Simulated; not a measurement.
# FH₇N₂Si₂: a spread of methods and bases, part 2 of 2

Gaussian basis; the settings change from run to run. Earlier steps stand in the parts before.

## (6) BHLYP/def2-SVP

Set apart from the defaults: multiplicity 3, density fitting with def2-universal-jkfit, D3(BJ) with three-body dispersion, relativity set to scalar.

in.yaml

```yaml
crystal:
  periodic: [false, false, false]
  atoms:
    - {symbol: N, position_ang: [-1.751764, 0.730632, 0.109001]}
    - {symbol: Si, position_ang: [-0.444445, -0.364611, 0.130263]}
    - {symbol: N, position_ang: [0.094041, -0.453628, 1.737102]}
    - {symbol: F, position_ang: [-1.083569, -1.714934, -0.466855]}
    - {symbol: Si, position_ang: [1.413361, 0.098300, -1.223695]}
    - {symbol: H, position_ang: [-1.654825, 1.655753, 0.492737]}
    - {symbol: H, position_ang: [-2.430915, 0.699089, -0.633206]}
    - {symbol: H, position_ang: [-0.558661, -0.515214, 2.502753]}
    - {symbol: H, position_ang: [0.997644, -0.826363, 1.975377]}
    - {symbol: H, position_ang: [1.885976, 1.491227, -0.988103]}
    - {symbol: H, position_ang: [1.059263, -0.033086, -2.663447]}
    - {symbol: H, position_ang: [2.550693, -0.822368, -0.937927]}
basis:
  gaussian: {orbitals: def2-SVP, fitting: {mean_field: def2-universal-jkfit}}
magnetization: {spin_polarized: true, initial_magnetization: 2}
hamiltonian: {xc: {name: BHLYP}, dispersion: d3bjatm, pseudopotentials: {relativity: scalar}}
output: {forces: true}
```

Run with:

```sh
dft run in.yaml --threads 4 --pin off --events-out ev --progress --plain --max-ram 10444MiB
```

Log:

```text
Functional definition: BHLYP
  name "BHLYP"
  cite "Becke, J. Chem. Phys. 98, 1372 (1993) doi:10.1063/1.464304"
  cite "Becke, Phys. Rev. A 38, 3098 (1988) doi:10.1103/PhysRevA.38.3098"
  cite "Lee, Yang & Parr, Phys. Rev. B 37, 785 (1988) doi:10.1103/PhysRevB.37.785"
  parameter a = 0.5
  exchange = (1 - a)*b88_x + a*exact_x
  correlation = lyp_c
613 factors; integrals over basis functions are off by at most 3.4e-1 eV
mean field evaluation 1: about -21576.9259 eV, gradient 4.2e1 eV
mean field evaluation 2: about -21573.8175 eV, gradient 4.8e1 eV
mean field evaluation 4: about -21584.0200 eV, gradient 3.5e0 eV
mean field evaluation 8: about -21584.0857 eV, gradient 9.2e-2 eV
mean field evaluation 16: about -21584.0861 eV, gradient 4.0e-3 eV
mean field evaluation 32: about -21584.0861 eV, gradient 1.8e-5 eV
mean field -21584.08611296 eV, -793.2005344324 hartree, gradient 1.0e-5 eV, S^2 2.010898; 4 other end points of the search recorded, 0 dependent functions left out
the calculation of the forces begins
reference -21584.08631118 eV, -793.2005417166 hartree; 30, 28 occupied and 83, 85 virtual orbitals, 613 factors
Total energy: -21584.47585444 eV, -793.2148571675 hartree
Relativity: scalar
Atom 0 at    -1.751764     0.730632     0.109001 Å, force    -1.198875     0.329719     0.511329 eV/Å
Atom 1 at    -0.444445    -0.364611     0.130263 Å, force     1.177294    -0.255853    -0.262997 eV/Å
Atom 2 at     0.094041    -0.453628     1.737102 Å, force     0.086635     0.092077     0.195081 eV/Å
Atom 3 at    -1.083569    -1.714934    -0.466855 Å, force    -0.277837    -0.211225    -0.288242 eV/Å
Atom 4 at     1.413361     0.098300    -1.223695 Å, force    -0.694312     0.557649    -0.286288 eV/Å
Atom 5 at    -1.654825     1.655753     0.492737 Å, force     0.109133     0.243567     0.004054 eV/Å
Atom 6 at    -2.430915     0.699089    -0.633206 Å, force    -0.210053     0.015740    -0.250619 eV/Å
Atom 7 at    -0.558661    -0.515214     2.502753 Å, force    -0.010486     0.147760     0.058374 eV/Å
Atom 8 at     0.997644    -0.826363     1.975377 Å, force    -0.143183    -0.051456    -0.096076 eV/Å
Atom 9 at     1.885976     1.491227    -0.988103 Å, force     0.139245    -0.135398     0.425840 eV/Å
Atom 10 at     1.059263    -0.033086    -2.663447 Å, force    -0.128069    -0.418646     0.162992 eV/Å
Atom 11 at     2.550693    -0.822368    -0.937927 Å, force     1.150507    -0.313933    -0.173449 eV/Å
Dipole moment:    -0.497407     0.394482     0.530609 e Å
```

It took 4.6 s on 4 threads of AMD EPYC 7B13, shared host.

Largest force 1.344 eV/Å, dipole 3.97 D, ⟨S²⟩ 2.011.

## (7) PBE/x2c-TZVPPall

This run has charge +1, multiplicity 2, coordinates scaled by 1.05.

in.yaml

```yaml
crystal:
  periodic: [false, false, false]
  atoms:
    - {symbol: N, position_ang: [-1.839353, 0.767164, 0.114451]}
    - {symbol: Si, position_ang: [-0.466667, -0.382842, 0.136776]}
    - {symbol: N, position_ang: [0.098743, -0.476309, 1.823957]}
    - {symbol: F, position_ang: [-1.137748, -1.800680, -0.490198]}
    - {symbol: Si, position_ang: [1.484029, 0.103215, -1.284879]}
    - {symbol: H, position_ang: [-1.737566, 1.738540, 0.517373]}
    - {symbol: H, position_ang: [-2.552461, 0.734044, -0.664866]}
    - {symbol: H, position_ang: [-0.586594, -0.540974, 2.627891]}
    - {symbol: H, position_ang: [1.047527, -0.867681, 2.074145]}
    - {symbol: H, position_ang: [1.980275, 1.565788, -1.037508]}
    - {symbol: H, position_ang: [1.112227, -0.034740, -2.796620]}
    - {symbol: H, position_ang: [2.678227, -0.863486, -0.984823]}
basis:
  gaussian: {orbitals: x2c-TZVPPall}
total_charge: 1
magnetization: {spin_polarized: true, initial_magnetization: 1}
hamiltonian: {xc: {name: PBE}}
```

Launched as before.

Log:

```text
Functional definition: PBE
  name "PBE"
  cite "Perdew, Burke & Ernzerhof, Phys. Rev. Lett. 77, 3865 (1996) doi:10.1103/PhysRevLett.77.3865"
  parent pbe
  parameter kappa = 0.804
  parameter beta = 0.06672455060314922
  exchange = pbe_x(kappa = kappa, mu = beta*pi^2/3)
  correlation = pbe_c(beta = beta)
1483 factors; their error is unknown
mean field evaluation 1: about -21552.2018 eV, gradient 9.3e1 eV
mean field evaluation 2: about -21078.1494 eV, gradient 2.7e2 eV
mean field evaluation 4: about -21563.3698 eV, gradient 6.9e1 eV
mean field evaluation 8: about -21585.7543 eV, gradient 9.7e0 eV
mean field evaluation 16: about -21586.0952 eV, gradient 5.8e0 eV
mean field evaluation 32: about -21586.2748 eV, gradient 8.9e-1 eV
mean field evaluation 64: about -21586.0891 eV, gradient 3.3e0 eV
mean field -21586.27949018 eV, -793.2811395582 hartree, gradient 1.4e-5 eV, S^2 0.753856; 12 other end points of the search recorded, 0 dependent functions left out
reference -21586.27953794 eV, -793.2811413136 hartree; 29, 28 occupied and 246, 247 virtual orbitals, 1483 factors
Total energy: -21586.27953794 eV, -793.2811413136 hartree
Relativity: scalar
```

It took 15 s on 4 threads of AMD EPYC 7B13, shared host; peak memory 0.96 GiB.

⟨S²⟩ 0.754.

## (8) rPW86-PBE/def2-mTZVPP

Options: atoms shaken by 0.03 Å, finite nuclei, D4 dispersion.

in.yaml

```yaml
crystal:
  periodic: [false, false, false]
  atoms:
    - {symbol: N, position_ang: [-1.737195, 0.783693, 0.114407]}
    - {symbol: Si, position_ang: [-0.391049, -0.335307, 0.090323]}
    - {symbol: N, position_ang: [0.111670, -0.459217, 1.748321]}
    - {symbol: F, position_ang: [-1.131500, -1.709046, -0.413746]}
    - {symbol: Si, position_ang: [1.404631, 0.117014, -1.214155]}
    - {symbol: H, position_ang: [-1.647525, 1.647421, 0.487726]}
    - {symbol: H, position_ang: [-2.432590, 0.715398, -0.589580]}
    - {symbol: H, position_ang: [-0.601333, -0.549644, 2.564876]}
    - {symbol: H, position_ang: [0.975073, -0.810108, 2.055495]}
    - {symbol: H, position_ang: [1.891921, 1.465496, -1.008734]}
    - {symbol: H, position_ang: [1.107584, -0.011900, -2.626461]}
    - {symbol: H, position_ang: [2.525563, -0.790215, -0.936482]}
basis:
  gaussian: {orbitals: def2-mTZVPP, nuclear_model: gaussian}
hamiltonian: {xc: {name: rPW86-PBE}, dispersion: d4}
output: {forces: true}
```

Launched as before.

Log:

```text
Functional definition: rPW86-PBE
  name "rPW86-PBE"
  cite "Murray, Lee & Langreth, J. Chem. Theory Comput. 5, 2754 (2009) doi:10.1021/ct900365q"
  cite "Perdew, Burke & Ernzerhof, Phys. Rev. Lett. 77, 3865 (1996) doi:10.1103/PhysRevLett.77.3865"
  parent pbe
  exchange = rpw86_x
  correlation = pbe_c
1354 factors; their error is unknown
mean field evaluation 1: about -21580.0709 eV, gradient 1.0e2 eV
mean field evaluation 2: about -21503.8572 eV, gradient 1.9e2 eV
mean field evaluation 4: about -21598.4657 eV, gradient 1.6e1 eV
mean field evaluation 8: about -21598.9667 eV, gradient 2.7e-1 eV
mean field evaluation 16: about -21598.9426 eV, gradient 2.6e-3 eV
mean field -21598.94255681 eV, -793.7464986735 hartree, gradient 5.1e-6 eV, S^2 0.000000; 0 other end points of the search recorded, 0 dependent functions left out
the calculation of the forces begins
reference -21598.94267297 eV, -793.7465029423 hartree; 29, 29 occupied and 132, 132 virtual orbitals, 1354 factors
Total energy: -21599.25271114 eV, -793.7578966351 hartree
Atom 0 at    -1.737195     0.783693     0.114407 Å, force     0.794891    -3.613669    -0.801950 eV/Å
Atom 1 at    -0.391049    -0.335307     0.090323 Å, force    -1.458229    -0.037106     1.574203 eV/Å
Atom 2 at     0.111670    -0.459217     1.748321 Å, force    -2.730752     0.491081     1.262325 eV/Å
Atom 3 at    -1.131500    -1.709046    -0.413746 Å, force     0.096809    -0.121816    -0.352929 eV/Å
Atom 4 at     1.404631     0.117014    -1.214155 Å, force     0.583175    -0.252806    -0.185374 eV/Å
Atom 5 at    -1.647525     1.647421     0.487726 Å, force     0.294691     3.419690     1.378445 eV/Å
Atom 6 at    -2.432590     0.715398    -0.589580 Å, force    -0.712147     0.035009    -0.696563 eV/Å
Atom 7 at    -0.601333    -0.549644     2.564876 Å, force     1.403313     0.265557    -2.041749 eV/Å
Atom 8 at     0.975073    -0.810108     2.055495 Å, force     1.486767    -0.563091     0.268991 eV/Å
Atom 9 at     1.891921     1.465496    -1.008734 Å, force     0.193190     0.797633     0.214253 eV/Å
Atom 10 at     1.107584    -0.011900    -2.626461 Å, force    -0.291938    -0.097170    -0.774180 eV/Å
Atom 11 at     2.525563    -0.790215    -0.936482 Å, force     0.340230    -0.323314     0.154528 eV/Å
Dipole moment:     0.046823     0.305855     0.215151 e Å
```

Run time: 3.6 s. Hardware: 4 threads of AMD EPYC 7B13, shared host.

Largest force 3.786 eV/Å, dipole 1.81 D.

## (9) BHLYP/pcseg-2

Set apart from the defaults: D4 dispersion.

in.yaml

```yaml
crystal:
  periodic: [false, false, false]
  atoms:
    - {symbol: N, position_ang: [-1.751764, 0.730632, 0.109001]}
    - {symbol: Si, position_ang: [-0.444445, -0.364611, 0.130263]}
    - {symbol: N, position_ang: [0.094041, -0.453628, 1.737102]}
    - {symbol: F, position_ang: [-1.083569, -1.714934, -0.466855]}
    - {symbol: Si, position_ang: [1.413361, 0.098300, -1.223695]}
    - {symbol: H, position_ang: [-1.654825, 1.655753, 0.492737]}
    - {symbol: H, position_ang: [-2.430915, 0.699089, -0.633206]}
    - {symbol: H, position_ang: [-0.558661, -0.515214, 2.502753]}
    - {symbol: H, position_ang: [0.997644, -0.826363, 1.975377]}
    - {symbol: H, position_ang: [1.885976, 1.491227, -0.988103]}
    - {symbol: H, position_ang: [1.059263, -0.033086, -2.663447]}
    - {symbol: H, position_ang: [2.550693, -0.822368, -0.937927]}
basis:
  gaussian: {orbitals: pcseg-2}
hamiltonian: {xc: {name: BHLYP}, dispersion: d4}
```

Same command.

Log:

```text
Functional definition: BHLYP
  name "BHLYP"
  cite "Becke, J. Chem. Phys. 98, 1372 (1993) doi:10.1063/1.464304"
  cite "Becke, Phys. Rev. A 38, 3098 (1988) doi:10.1103/PhysRevA.38.3098"
  cite "Lee, Yang & Parr, Phys. Rev. B 37, 785 (1988) doi:10.1103/PhysRevB.37.785"
  parameter a = 0.5
  exchange = (1 - a)*b88_x + a*exact_x
  correlation = lyp_c
1468 factors; their error is unknown
mean field evaluation 1: about -21560.7842 eV, gradient 7.4e1 eV
mean field evaluation 2: about -21558.9895 eV, gradient 7.7e1 eV
mean field evaluation 4: about -21570.3344 eV, gradient 1.4e0 eV
mean field evaluation 8: about -21570.3427 eV, gradient 1.2e-2 eV
mean field evaluation 16: about -21570.5354 eV, gradient 6.8e-5 eV
mean field -21570.53541438 eV, -792.7025554446 hartree, gradient 6.8e-5 eV, S^2 0.000000; 0 other end points of the search recorded, 0 dependent functions left out
reference -21570.53563495 eV, -792.7025635501 hartree; 29, 29 occupied and 227, 227 virtual orbitals, 1468 factors
Total energy: -21570.88475749 eV, -792.7153935669 hartree
```

Run time: 2.7 s. Hardware: 4 threads of AMD EPYC 7B13, shared host.

## (10) All runs side by side

```tsv
level	charge	multiplicity	geometry	functions	energy (eV)	time
B2GP-PLYP/6-31++G**	0	1	relaxed	145	-21553.511	11 s
wB97X-V/STO-3G	0	1	relaxed	40	-21301.843	1.8 s
wB97M-V/def2-SVP	1	2	relaxed, point charge	113	-21546.053	13 s
BLYP/STO-3G	0	1	relaxed	40	-21300.475	0.5 s
BHLYP/def2-SVP	0	3	relaxed	113	-21584.476	4.6 s
PBE/x2c-TZVPPall	1	2	scaled	275	-21586.280	15 s
rPW86-PBE/def2-mTZVPP	0	1	shaken	161	-21599.253	3.6 s
BHLYP/pcseg-2	0	1	relaxed	256	-21570.885	2.7 s
```

## (11) Results

This closing draws on all 2 parts.

| quantity | value |
| --- | --- |
| runs | 8 |
| quickest | BLYP/STO-3G, 0.5 s |
| slowest | PBE/x2c-TZVPPall, 15 s |
| spread of total energies, same state and geometry | 270.4 eV |

In words: Run time spans a factor of 29, from BLYP/STO-3G to PBE/x2c-TZVPPall. The jobs differ in tasks and options as well as level. Total energies at one charge and spin differ by 270 eV between levels, so only differences within one level mean anything. At the PBE0-D4/def2-TZVP geometry and in the same state, runs without warnings or point charges leave forces up to 0.90 eV/Å (B2GP-PLYP/6-31++G**), against 3.8 eV/Å where the atoms were moved.
